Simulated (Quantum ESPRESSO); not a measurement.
**NdPd2: single point with PBE**

The system is NdPd2.

```xyz
3
Lattice="-1.9841 1.9841 4.4291 1.9841 -1.9841 4.4291 1.9841 1.9841 -4.4291" Properties=species:S:1:pos:R:3 pbc="T T T"
Nd    0.0000    0.0000    0.0000
Pd    1.9841    0.0000    2.2145
Pd    0.0000    1.9841    2.2145
```

The cell comes from a database or a generator and needn't be the stable form of this composition.

```json
{
  "Program": "Quantum ESPRESSO 7.5",
  "Task": "single point",
  "Functional": "PBE",
  "Potentials or basis": "SSSP 1.3 efficiency PBE",
  "Cutoff": "816 eV",
  "Density cutoff": "5987 eV",
  "k mesh": "9 × 9 × 9",
  "Occupations": "fermi-dirac, width 0.05 eV",
  "Spin": "collinear spin, ferromagnetic start",
  "Starting moments": "[4.5, 0.0, 0.0] μB"
}
```

```yaml
Pressure: -0.4 GPa
Band_gap_on_the_k_mesh: none (metal or under the smearing width)
Net_moment: 3.40 μB per cell
Absolute_moment: 3.58 μB per cell
Site_moments: Nd +3.25; Pd -0.04 μB
Valence_electrons_inside_the_program's_atomic_spheres: Nd 11.36; Pd 16.62
```

Stress tensor (GPa, compression positive):
```
-0.49  0.00  0.00
 0.00 -0.49  0.00
 0.00  0.00 -0.28
```

Levels at points of the mesh, in eV from the Fermi level:
Spin up:
```tsv
k point	band 23	band 24	band 25	band 26	band 27	band 28	band 29	band 30	band 31	band 32
(0.00, 0.00, 0.00)	-0.28	-0.17	-0.11	-0.11	0.05	0.07	0.54	0.81	0.81	1.88
```
Spin down:
| k point | band 20 | band 21 | band 22 | band 23 | band 24 | band 25 | band 26 | band 27 |
| --- | --- | --- | --- | --- | --- | --- | --- | --- |
| (0.00, 0.00, 0.00) | -1.86 | -1.86 | -0.85 | 0.01 | 0.52 | 2.00 | 2.18 | 2.18 |

Run time: 17 min on 1 thread of Arm Neoverse V2, on a shared host, peak memory 1.1 GiB.

Caveat: the magnetic or orbital state may not be the lowest; spin-orbit coupling is left out, which moves the levels of the heavy elements; without U or exact exchange the f levels are misplaced, which can close gaps and shift moments and volumes. The state reached can hang on the start; a lower one may exist.
